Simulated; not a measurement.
# HfBiH2: one candidate of a structure search, part 3 of 3

Aim: relax a trial structure of HfBiH2 and see where it ends.

DFT PBE, scalar-relativistic, plane waves, PAW. The steps go on from the part before.

## (6) Relaxing again on a mesh for the new cell

Input file input.yaml:

```yaml
crystal:
  lattice:
    - [3.2838837028, 0.0, 0.0]
    - [-1.6419418514, 2.8439267097, 0.0]
    - [0.0, 0.0, 6.2180594887]
  atoms:
    - { symbol: Hf, position: [0.3333333333, 0.6666666667, 0.0] }
    - { symbol: Bi, position: [0.6666666667, 0.3333333333, 0.5] }
    - { symbol: H, position: [0.0, 0.0, 0.1510781978] }
    - { symbol: H, position: [0.0, 0.0, 0.8489218022] }
basis:
  ecutwfc: 420
kpoints:
  mp_grid: { grid: [18, 18, 8] }
hamiltonian:
  xc: pbe
scf:
  occupations: { method: gaussian, width: 0.1 }
output:
  forces: true
  stress: true
  eigenvalues: true
relax:
  adjacent_minimum: "off"
  f_tol: 0.01
  max_steps: 80
  cell: { stress_tol: 0.05 }
```

Started as:

```console
dft run input.yaml --threads 1 --pin off --max-ram 2560MiB --backend cpu --events-out ev --progress --plain --runs-dir out
```

Output:

```text
Warning: RAYON_NUM_THREADS=1 ignored (pool sized by the plan → 1); use --threads N
Engine: dft, aarch64-unknown-linux-gnu
Pseudopotentials: kind: paw
Pseudopotential: Hf, paw, valence charge 26, recommended cutoff 420 eV (normal), Hf.paw
Pseudopotential: Bi, paw, valence charge 15, recommended cutoff 420 eV (normal), Bi.paw
Pseudopotential: H, paw, valence charge 1, recommended cutoff 420 eV (normal), H.paw
Functional definition: PBE
  parameter kappa = 0.804
  parameter beta = 0.06672455060314922
  exchange = pbe_x(kappa = kappa, mu = beta*pi^2/3)
  correlation = pbe_c(beta = beta)
Crystal: 4 atoms, lattice volume = 58.071 Å³
Basis set: ecut = 420 eV, 1161 PW (Γ), exchange–correlation on 48×48×90 points (8 copies of the dense FFT grid, shifted against one another)
Bands: 26, of which v1, the nominal top of the filled ones, is band 22 counted from 1 (21 counted from 0)
Symmetry: 12 space group operations
Space group: P-6m2 (ITA 187), of the structure as read, at distance tolerance 3.9e-5 Å
k-points: 185 of 2592 (time reversal used)
Non-local potential: Hf, projectors of the file, l = 0: 3, l = 1: 2, l = 2: 2, l = 3: 3
Non-local potential: Bi, projectors of the file, l = 0: 2, l = 1: 2, l = 2: 2, l = 3: 2
Non-local potential: H, projectors of the file, l = 0: 2, l = 1: 1
PAW form: soft (Blöchl's): semilocal exchange-correlation on the pseudo side does not see the compensation charge
PAW one-centre angular grid: Hf, 590 points (default); XC on 64 Gauss nodes
PAW one-centre angular grid: Bi, 590 points (default); XC on 64 Gauss nodes
PAW one-centre angular grid: H, 110 points (default); XC on 64 Gauss nodes
Initial density: superposition of atomic densities (neutral atoms: chi_scale 0, normalization atom), corrected by the library's trained network
Initial wavefunctions: pseudopotential atomic-orbital guess
Functional: x = pbe(κ = 0.804, μ = 0.2195149727645171), c = pbe(β = 0.06672455060314922)
SCF iter   1: F=—  HF=-28149.565157 eV  |F-HF|=—  |Δ(HF+E_count)|=         —  Δρ=4.90e-3  dr2=8.77e-2  ethr=1.77e-3  ⟨swp⟩=4.6  Hψ=17094  notcnv=0
preconditioner: auto → Kerker (q_TF=auto, 2.595 Å⁻¹)  [metal: Δε(μ)=0.005 eV  Ē_g=15.495 eV  σ=0.100 eV  W_gap=0.03  n_scr=22 (ndim 8)  ℏωp=28.8 eV  f_vac=0.000  D(μ)=2.59/eV (n_scr^D=22)]
SCF iter   2: F=—  HF=-28149.558306 eV  |F-HF|=—  |Δ(HF+E_count)|=   6.85e-3  Δρ=2.96e-3  dr2=3.11e-2  ethr=2.04e-4  ⟨swp⟩=1.1  Hψ=6311  notcnv=0
SCF iter   3: F=—  HF=-28149.554423 eV  |F-HF|=—  |Δ(HF+E_count)|=   3.88e-3  Δρ=9.02e-4  dr2=1.16e-3  ethr=7.24e-5  ⟨swp⟩=2.6  Hψ=6713  notcnv=0
SCF iter   4: F=—  HF=-28149.553588 eV  |F-HF|=—  |Δ(HF+E_count)|=   8.35e-4  Δρ=5.80e-4  dr2=2.34e-4  ethr=2.69e-6  ⟨swp⟩=2.0  Hψ=8701  notcnv=0
SCF iter   5: F=—  HF=-28149.553568 eV  |F-HF|=—  |Δ(HF+E_count)|=   1.97e-5  Δρ=1.21e-4  dr2=7.21e-6  ethr=5.43e-7  ⟨swp⟩=2.8  Hψ=8617  notcnv=0
SCF iter   6: F=—  HF=-28149.553578 eV  |F-HF|=—  |Δ(HF+E_count)|=   9.75e-6  Δρ=4.56e-5  dr2=1.25e-6  ethr=1.68e-8  ⟨swp⟩=2.0  Hψ=7929  notcnv=0
SCF iter   7: F=—  HF=-28149.553578 eV  |F-HF|=—  |Δ(HF+E_count)|=   9.84e-9  Δρ=1.92e-5  dr2=2.24e-7  ethr=2.91e-9  ⟨swp⟩=2.0  Hψ=7925  notcnv=0
SCF iter   8: F=-28149.553578 eV  HF=-28149.553578 eV  |F-HF|=3.76e-9  |Δ(HF+E_count)|=   1.39e-9  Δρ=5.00e-6  dr2=1.71e-8  ethr=2.33e-10  ⟨swp⟩=6.1  Hψ=19233  notcnv=0
the search or the solves at the SCF's close seem to have found levels that the self-consistency loop had missed (the run counts 3). By its estimate they hold under 1e-12 electrons; where the run keeps them, the occupations were computed again with them
SCF 1 converged in 8 iterations: F = -28149.553578 eV  dr2 = 1.71e-8
relax step   1: F+E_penalty+E_count = -28149.55357819 eV  Δ(F+E_penalty+E_count) = +0.000e0 eV  max|allowed force component| = 3.938e-3 eV/Å  Δτ_max = 0.0000 Å  P = +0.102 GPa  Ω = 58.071 Å³  (8 SCF iters, dr2 threshold 1.00e-7 eV, accepted)
Crystal: 4 atoms, lattice volume = 58.297 Å³
Initial density: handed on by an earlier stage of this run
Initial wavefunctions: those handed on with the density
iter 1 solved again at ethr=1.39e-6 eV; its pass at ethr=3.10e-3 eV (dr2=5.96e-4 eV) is discarded
SCF iter   1: F=—  HF=-28149.554274 eV  |F-HF|=—  |Δ(HF+E_count)|=         —  Δρ=9.86e-4  dr2=5.91e-4  ethr=1.39e-6  ⟨swp⟩=2.4  Hψ=27364  notcnv=0
preconditioner: auto → Kerker (q_TF=auto, 2.593 Å⁻¹)  [metal: Δε(μ)=0.012 eV  Ē_g=15.493 eV  σ=0.100 eV  W_gap=0.07  n_scr=22 (ndim 8)  ℏωp=28.8 eV  f_vac=0.000  D(μ)=2.44/eV (n_scr^D=22)]
SCF iter   2: F=—  HF=-28149.554179 eV  |F-HF|=—  |Δ(HF+E_count)|=   9.49e-5  Δρ=5.75e-4  dr2=1.96e-4  ethr=1.37e-6  ⟨swp⟩=1.1  Hψ=4832  notcnv=0
SCF iter   3: F=—  HF=-28149.554159 eV  |F-HF|=—  |Δ(HF+E_count)|=   2.09e-5  Δρ=1.04e-4  dr2=9.01e-6  ethr=4.56e-7  ⟨swp⟩=2.0  Hψ=7026  notcnv=0
SCF iter   4: F=—  HF=-28149.554151 eV  |F-HF|=—  |Δ(HF+E_count)|=   7.42e-6  Δρ=6.14e-5  dr2=3.18e-6  ethr=2.10e-8  ⟨swp⟩=2.0  Hψ=8795  notcnv=0
SCF iter   5: F=-28149.554150 eV  HF=-28149.554150 eV  |F-HF|=7.67e-8  |Δ(HF+E_count)|=   6.95e-7  Δρ=1.98e-5  dr2=2.60e-7  ethr=9.30e-10  ⟨swp⟩=3.8  Hψ=21715  notcnv=0
SCF 2 converged in 5 iterations: F = -28149.554150 eV  dr2 = 2.60e-7
relax step   2: F+E_penalty+E_count = -28149.55415032 eV  Δ(F+E_penalty+E_count) = -5.721e-4 eV  max|allowed force component| = 6.226e-2 eV/Å  Δτ_max = 0.0088 Å  P = +0.125 GPa  Ω = 58.297 Å³  energy of the carried Pulay correction = -1.010e-4 eV  (5 SCF iters, dr2 threshold 4.00e-7 eV, accepted)
Crystal: 4 atoms, lattice volume = 58.850 Å³
iter 1 solved again at ethr=1.30e-5 eV; its pass at ethr=3.10e-3 eV (dr2=5.59e-3 eV) is discarded
SCF iter   1: F=—  HF=-28149.554356 eV  |F-HF|=—  |Δ(HF+E_count)|=         —  Δρ=1.81e-3  dr2=5.55e-3  ethr=1.30e-5  ⟨swp⟩=2.2  Hψ=24109  notcnv=0
preconditioner: auto → Kerker (q_TF=auto, 2.589 Å⁻¹)  [metal: Δε(μ)=0.004 eV  Ē_g=15.483 eV  σ=0.100 eV  W_gap=0.02  n_scr=22 (ndim 8)  ℏωp=28.6 eV  f_vac=0.000  D(μ)=2.46/eV (n_scr^D=22)]
SCF iter   2: F=—  HF=-28149.553817 eV  |F-HF|=—  |Δ(HF+E_count)|=   5.40e-4  Δρ=1.06e-3  dr2=1.78e-3  ethr=1.29e-5  ⟨swp⟩=1.0  Hψ=4810  notcnv=0
SCF iter   3: F=—  HF=-28149.553542 eV  |F-HF|=—  |Δ(HF+E_count)|=   2.75e-4  Δρ=2.24e-4  dr2=7.21e-5  ethr=4.13e-6  ⟨swp⟩=2.4  Hψ=7032  notcnv=0
SCF iter   4: F=—  HF=-28149.553517 eV  |F-HF|=—  |Δ(HF+E_count)|=   2.46e-5  Δρ=1.35e-4  dr2=1.50e-5  ethr=1.68e-7  ⟨swp⟩=2.0  Hψ=8677  notcnv=0
SCF iter   5: F=—  HF=-28149.553514 eV  |F-HF|=—  |Δ(HF+E_count)|=   3.10e-6  Δρ=4.92e-5  dr2=1.26e-6  ethr=3.49e-8  ⟨swp⟩=2.0  Hψ=7074  notcnv=0
SCF iter   6: F=-28149.553514 eV  HF=-28149.553514 eV  |F-HF|=2.39e-8  |Δ(HF+E_count)|=   1.04e-7  Δρ=1.22e-5  dr2=1.08e-7  ethr=5.64e-10  ⟨swp⟩=6.0  Hψ=23771  notcnv=0
SCF 3 converged in 6 iterations: F = -28149.553514 eV  dr2 = 1.08e-7
relax step   3: F+E_penalty+E_count = -28149.55351429 eV  Δ(F+E_penalty+E_count) = +6.360e-4 eV  max|allowed force component| = 5.062e-2 eV/Å  Δτ_max = 0.0256 Å  P = -0.357 GPa  Ω = 58.850 Å³  energy of the carried Pulay correction = -4.506e-4 eV  (6 SCF iters, dr2 threshold 2.42e-7 eV, rejected (line search))
Crystal: 4 atoms, lattice volume = 58.361 Å³
iter 1 solved again at ethr=9.06e-6 eV; its pass at ethr=3.10e-3 eV (dr2=3.90e-3 eV) is discarded
SCF iter   1: F=—  HF=-28149.555622 eV  |F-HF|=—  |Δ(HF+E_count)|=         —  Δρ=1.25e-3  dr2=3.89e-3  ethr=9.06e-6  ⟨swp⟩=2.0  Hψ=24277  notcnv=0
preconditioner: auto → Kerker (q_TF=auto, 2.593 Å⁻¹)  [metal: Δε(μ)=0.010 eV  Ē_g=15.483 eV  σ=0.100 eV  W_gap=0.06  n_scr=22 (ndim 8)  ℏωp=28.8 eV  f_vac=0.000  D(μ)=2.40/eV (n_scr^D=22)]
SCF iter   2: F=—  HF=-28149.555227 eV  |F-HF|=—  |Δ(HF+E_count)|=   3.95e-4  Δρ=7.16e-4  dr2=1.20e-3  ethr=9.04e-6  ⟨swp⟩=1.0  Hψ=4810  notcnv=0
SCF iter   3: F=—  HF=-28149.555048 eV  |F-HF|=—  |Δ(HF+E_count)|=   1.79e-4  Δρ=1.92e-4  dr2=5.89e-5  ethr=2.80e-6  ⟨swp⟩=2.0  Hψ=6379  notcnv=0
SCF iter   4: F=—  HF=-28149.555024 eV  |F-HF|=—  |Δ(HF+E_count)|=   2.46e-5  Δρ=1.09e-4  dr2=1.10e-5  ethr=1.37e-7  ⟨swp⟩=2.0  Hψ=8743  notcnv=0
SCF iter   5: F=—  HF=-28149.555030 eV  |F-HF|=—  |Δ(HF+E_count)|=   6.44e-6  Δρ=3.90e-5  dr2=8.45e-7  ethr=2.56e-8  ⟨swp⟩=3.0  Hψ=8851  notcnv=0
SCF iter   6: F=—  HF=-28149.555027 eV  |F-HF|=—  |Δ(HF+E_count)|=   3.59e-6  Δρ=1.08e-5  dr2=7.78e-8  ethr=1.96e-9  ⟨swp⟩=2.3  Hψ=7608  notcnv=0
SCF iter   7: F=—  HF=-28149.555027 eV  |F-HF|=—  |Δ(HF+E_count)|=   2.21e-8  Δρ=3.12e-6  dr2=6.34e-9  ethr=1.81e-10  ⟨swp⟩=2.1  Hψ=8753  notcnv=0
SCF iter   8: F=—  HF=-28149.555027 eV  |F-HF|=—  |Δ(HF+E_count)|=  7.97e-10  Δρ=7.36e-7  dr2=3.83e-10  ethr=1.47e-11  ⟨swp⟩=2.0  Hψ=8708  notcnv=0
SCF iter   9: F=-28149.555027 eV  HF=-28149.555027 eV  |F-HF|=7.28e-12  |Δ(HF+E_count)|=  2.55e-11  Δρ=2.07e-7  dr2=2.73e-11  ethr=1.00e-12  ⟨swp⟩=5.0  Hψ=19755  notcnv=0
the search or the solves at the SCF's close seem to have found levels that the self-consistency loop had missed (the run counts 1). By its estimate they hold under 1e-12 electrons; where the run keeps them, the occupations were computed again with them
SCF 4 converged in 9 iterations: F = -28149.555027 eV  dr2 = 2.73e-11
relax step   4: F+E_penalty+E_count = -28149.55502678 eV  Δ(F+E_penalty+E_count) = -8.765e-4 eV  max|allowed force component| = 4.389e-3 eV/Å  Δτ_max = 0.0128 Å  P = +0.092 GPa  Ω = 58.361 Å³  energy of the carried Pulay correction = -1.497e-4 eV  (9 SCF iters, accepted)
Crystal: 4 atoms, lattice volume = 58.423 Å³
iter 1 solved again at ethr=2.49e-7 eV; its pass at ethr=3.10e-3 eV (dr2=1.07e-4 eV) is discarded
SCF iter   1: F=—  HF=-28149.555011 eV  |F-HF|=—  |Δ(HF+E_count)|=         —  Δρ=1.61e-4  dr2=1.06e-4  ethr=2.49e-7  ⟨swp⟩=1.1  Hψ=19560  notcnv=0
preconditioner: auto → Kerker (q_TF=auto, 2.592 Å⁻¹)  [metal: Δε(μ)=0.005 eV  Ē_g=15.490 eV  σ=0.100 eV  W_gap=0.03  n_scr=22 (ndim 8)  ℏωp=28.7 eV  f_vac=0.000  D(μ)=2.44/eV (n_scr^D=22)]
SCF iter   2: F=—  HF=-28149.555004 eV  |F-HF|=—  |Δ(HF+E_count)|=   7.28e-6  Δρ=9.20e-5  dr2=3.36e-5  ethr=2.47e-7  ⟨swp⟩=1.0  Hψ=4810  notcnv=0
SCF iter   3: F=—  HF=-28149.555011 eV  |F-HF|=—  |Δ(HF+E_count)|=   7.03e-6  Δρ=3.10e-5  dr2=1.33e-6  ethr=7.82e-8  ⟨swp⟩=2.0  Hψ=6617  notcnv=0
SCF iter   4: F=—  HF=-28149.555004 eV  |F-HF|=—  |Δ(HF+E_count)|=   6.75e-6  Δρ=1.68e-5  dr2=2.29e-7  ethr=3.09e-9  ⟨swp⟩=2.0  Hψ=8751  notcnv=0
SCF iter   5: F=-28149.555004 eV  HF=-28149.555004 eV  |F-HF|=6.74e-9  |Δ(HF+E_count)|=   4.49e-8  Δρ=5.19e-6  dr2=1.36e-8  ethr=6.69e-11  ⟨swp⟩=4.1  Hψ=22901  notcnv=0
SCF 5 converged in 5 iterations: F = -28149.555004 eV  dr2 = 1.36e-8
relax step   5: F+E_penalty+E_count = -28149.55500413 eV  Δ(F+E_penalty+E_count) = +2.265e-5 eV  max|allowed force component| = 3.591e-4 eV/Å  Δτ_max = 0.0005 Å  P = -0.013 GPa  Ω = 58.423 Å³  energy of the carried Pulay correction = -1.900e-4 eV  (5 SCF iters, dr2 threshold 2.88e-8 eV, accepted)
Initial wavefunctions: pseudopotential atomic-orbital guess (no wavefunctions were taken with the density)
iter 1 solved again at ethr=1.29e-8 eV; its pass at ethr=3.10e-3 eV (dr2=5.53e-6 eV) is discarded
SCF iter   1: F=—  HF=-28149.555167 eV  |F-HF|=—  |Δ(HF+E_count)|=         —  Δρ=1.03e-4  dr2=1.72e-7  ethr=1.29e-8  ⟨swp⟩=4.4  Hψ=34500  notcnv=0
preconditioner: auto → Kerker (q_TF=auto, 2.592 Å⁻¹)  [metal: Δε(μ)=0.003 eV  Ē_g=15.489 eV  σ=0.100 eV  W_gap=0.01  n_scr=22 (ndim 8)  ℏωp=28.7 eV  f_vac=0.000  D(μ)=2.44/eV (n_scr^D=22)]
SCF iter   2: F=—  HF=-28149.555202 eV  |F-HF|=—  |Δ(HF+E_count)|=   3.52e-5  Δρ=5.24e-5  dr2=5.13e-8  ethr=3.99e-10  ⟨swp⟩=2.2  Hψ=7688  notcnv=0
SCF iter   3: F=—  HF=-28149.555210 eV  |F-HF|=—  |Δ(HF+E_count)|=   7.91e-6  Δρ=6.61e-6  dr2=3.99e-9  ethr=1.19e-10  ⟨swp⟩=2.0  Hψ=8746  notcnv=0
SCF iter   4: F=—  HF=-28149.555210 eV  |F-HF|=—  |Δ(HF+E_count)|=   1.04e-7  Δρ=1.04e-6  dr2=5.43e-10  ethr=9.29e-12  ⟨swp⟩=2.1  Hψ=8814  notcnv=0
SCF iter   5: F=—  HF=-28149.555210 eV  |F-HF|=—  |Δ(HF+E_count)|=  9.09e-10  Δρ=3.32e-7  dr2=1.46e-10  ethr=1.26e-12  ⟨swp⟩=2.0  Hψ=8396  notcnv=0
SCF iter   6: F=-28149.555210 eV  HF=-28149.555210 eV  |F-HF|=7.28e-12  |Δ(HF+E_count)|=  4.00e-11  Δρ=9.45e-8  dr2=1.12e-11  ethr=1.00e-12  ⟨swp⟩=4.5  Hψ=17867  notcnv=0
SCF 6 converged in 6 iterations: F = -28149.555210 eV  dr2 = 1.12e-11
relax step   6: F+E_penalty+E_count = -28149.55521024 eV  Δ(F+E_penalty+E_count) = -2.061e-4 eV  max|allowed force component| = 3.127e-4 eV/Å  Δτ_max = 0.0000 Å  P = -0.011 GPa  Ω = 58.423 Å³  stress off target by 1.55e-2 GPa  SCF on the basis re-selected at this cell (its energy is not comparable with the rows above)  (6 SCF iters)
basis re-selected at this cell: Δ(F+E_penalty+E_count) = -2.061e-4 eV, ΔP = +0.002 GPa vs the last step (what re-selecting the basis moved, of the pressure what is left beyond the Pulay correction that the steps carried, after the strain that the cell walked since its last selection, with what the two solves' SCF thresholds leave and, on support functions, any second-order correction that the steps lacked; it is no measure of the basis error at this ecutwfc). This SCF's stress stands 1.55e-2 GPa from its target on what of the cell is left free (relax.cell.stress_tol is 5.00e-2 GPa) and its largest allowed force component is 3.13e-4 eV/Å (relax.f_tol is 1.00e-2 eV/Å): within both
SCF converged after 6 iterations
Free energy (F): -28149.555210 eV
Harris-Foulkes:  -28149.555210 eV  (|F-HF|=7.28e-12)
Internal energy: -28149.543027 eV  (E = F + TS)
E sigma→0 (E₀):  -28149.549119 eV
Entropy (-TS):   -0.012183 eV (-3.046 meV/atom)
Fermi energy:    14.465188 eV
--- Per-component energies (eV) ---
  E_band       = -149.182754
  E_kinetic    = 751.011090
  E_local      = -7758.118302  (includes V_loc(G=0)·N_el)
  E_nonlocal   = -682.122196
  E_hartree    = 3417.095868
  E_xc         = -469.228997
  E_vxc        = -433.737694  (∫ρ·V_xc dr)
  E_paw        = -17589.881504  (= ΣΔE_a)
  E_vpaw       = 1139.595124  (= ΣTr[D̂ρ^β])
  E_aug_tail   = -0.002680  (compensation charges beyond the density's cutoff)
  E_ewald      = -5818.296306
  E_smearing   = -0.012183  (= −TS)
  E_closure    = 0.000000  (closes the sum)
  Σ components = -28149.555210   (vs F -28149.555210, Δ=0.00e0)
--- Forces (eV/Å), atoms counted from 1 ---
  atom   1  Hf     0.00000000     0.00000000    -0.00000000
  atom   2  Bi    -0.00000000     0.00000000    -0.00000000
  atom   3  H      0.00000000     0.00000000    -0.00031269
  atom   4  H      0.00000000     0.00000000     0.00031269
  max |Σ_I F_I| component: 1.89e-16 eV/Å
--- Stress (GPa, compression-positive) ---
       -0.015509      -0.000000       0.000000
        0.000000      -0.015509      -0.000000
        0.000000      -0.000000      -0.002813
  P = ⅓ Tr σ = -0.0113 GPa (-0.113 kbar)
--- Band table (eV; the first three rows and the last of 185) ---
  k-point 0: bands = ["-48.0594", "-16.9162", "-16.3873", "-16.3873", "-8.6918", "-8.6918", "-8.6687", "-8.4927", "-8.4927", "0.9398", "1.9111", "1.9594", "1.9594", "1.9801", "1.9801", "2.0112", "2.0955", "6.3928", "8.5859", "14.8589", "15.3292", "15.3292", "16.2125", "17.6407", "17.6407", "20.0241"]
  k-point 1: bands = ["-48.0594", "-16.9163", "-16.3874", "-16.3874", "-8.6918", "-8.6918", "-8.6686", "-8.4927", "-8.4927", "0.9607", "1.9111", "1.9594", "1.9594", "1.9801", "1.9801", "2.0108", "2.0955", "6.1778", "8.9114", "14.3677", "15.3334", "15.3334", "16.6332", "17.6319", "17.6319", "20.0550"]
  k-point 2: bands = ["-48.0594", "-16.9165", "-16.3873", "-16.3873", "-8.6918", "-8.6918", "-8.6682", "-8.4927", "-8.4927", "1.0132", "1.9112", "1.9594", "1.9594", "1.9800", "1.9800", "2.0096", "2.0955", "5.7801", "9.6474", "13.4848", "15.3436", "15.3436", "17.2820", "17.6106", "17.6106", "20.1571"]
  k-point 184: bands = ["-48.0299", "-16.8328", "-16.7356", "-16.6930", "-8.5855", "-8.5849", "-8.5701", "-8.5693", "-8.4842", "1.9409", "1.9409", "1.9419", "1.9765", "1.9890", "2.0427", "2.0767", "4.9605", "8.6415", "9.2938", "11.1183", "12.7948", "13.0060", "14.6506", "14.7405", "16.6936", "18.8965"]
--- Relaxed structure (5 steps of the walk, 4 accepted, 1 SCFs on fresh bases) ---
  F+E_penalty+E_count = -28149.55521024 eV   max|allowed force component| = 3.127e-4 eV/Å   (the final SCF, on the basis selected at the relaxed cell)
  cell:  # Å, volume = 58.4228 Å³
    - [3.2757591815169946, -4.510015296703437e-19, -5.21147029930138e-19]
    - [-1.6378795907584973, 2.836890667873838, 2.6057351496506714e-19]
    - [-9.867959793159051e-19, -4.09754963337771e-33, 6.2867729413848465]
  atoms:
    - { symbol: Hf, position: [0.33333333333333326, 0.6666666666666665, 6.52960325847382e-35] }
    - { symbol: Bi, position: [0.6666666666666667, 0.33333333333333326, 0.49999999999999994] }
    - { symbol: H, position: [1.9844020603668614e-20, 7.406962596783309e-34, 0.15051182343850386] }
    - { symbol: H, position: [-1.9844020603667518e-20, 2.5254215329985023e-34, 0.8494881765614962] }
```

Run time: 3.3 min. Hardware: 1 thread of Arm Neoverse V1, shared host; peak memory 0.56 GiB.

The steps of the relaxation:

```csv
step,E - E(step 1) (eV/cell),largest force component (eV/Å),pressure (GPa),volume (Å³)
1,0.0000,0.0039,0.10,58.07
2,-0.0006,0.0623,0.12,58.30
3,0.0001,0.0506,-0.36,58.85
4,-0.0014,0.0044,0.09,58.36
5,-0.0014,0.0004,-0.01,58.42
6,-0.0016,0.0003,-0.01,58.42
```

Step 1 is the start. Step 6 repeats the geometry before it on a plane-wave basis chosen anew for that cell, so its energy need not be comparable with the rows above. Step 3 was tried and not accepted.

|  | before | after | change |
| --- | --- | --- | --- |
| a (Å) | 3.284 | 3.276 | -0.2 % |
| b (Å) | 3.284 | 3.276 | -0.2 % |
| c (Å) | 6.218 | 6.287 | +1.1 % |
| volume (Å³/atom) | 14.52 | 14.61 | +0.6 % |
| shortest distance (Å) | 1.879 | 1.892 | +0.7 % |
| space group (0.01 Å) | P-6m2 | P-6m2 | same |

Forces and stress were held to the start's 12 operations: a distortion of lower symmetry was not tested.

## (7) Summary of results

This closing draws on all 3 parts. Changes of volume or cell count from the first structure of part 1.

| quantity | value |
| --- | --- |
| symmetry at the end (tolerance 0.05 Å) | space group P-6m2 (No. 187) |
| conventional cell | a = 3.276 Å, b = 3.276 Å, c = 6.287 Å, α = 90.00°, β = 90.00°, γ = 120.00° |
| volume | 14.61 Å³/atom |
| energy over the elements (uncorrected; H, N, O, F and Cl as molecules) | +0.03 eV/atom |
| gap on the mesh | none (metal) |

In words: The space group P-6m2 (No. 187) is kept, and the volume per atom shrinks by 8.6 % from the first guess. The formation energy of this structure is too near zero to say whether it is bound against the elements. No finished test with a distortion of lower symmetry is shown, so the end may be a saddle point. Spin-orbit coupling is left out for Bi, Hf.
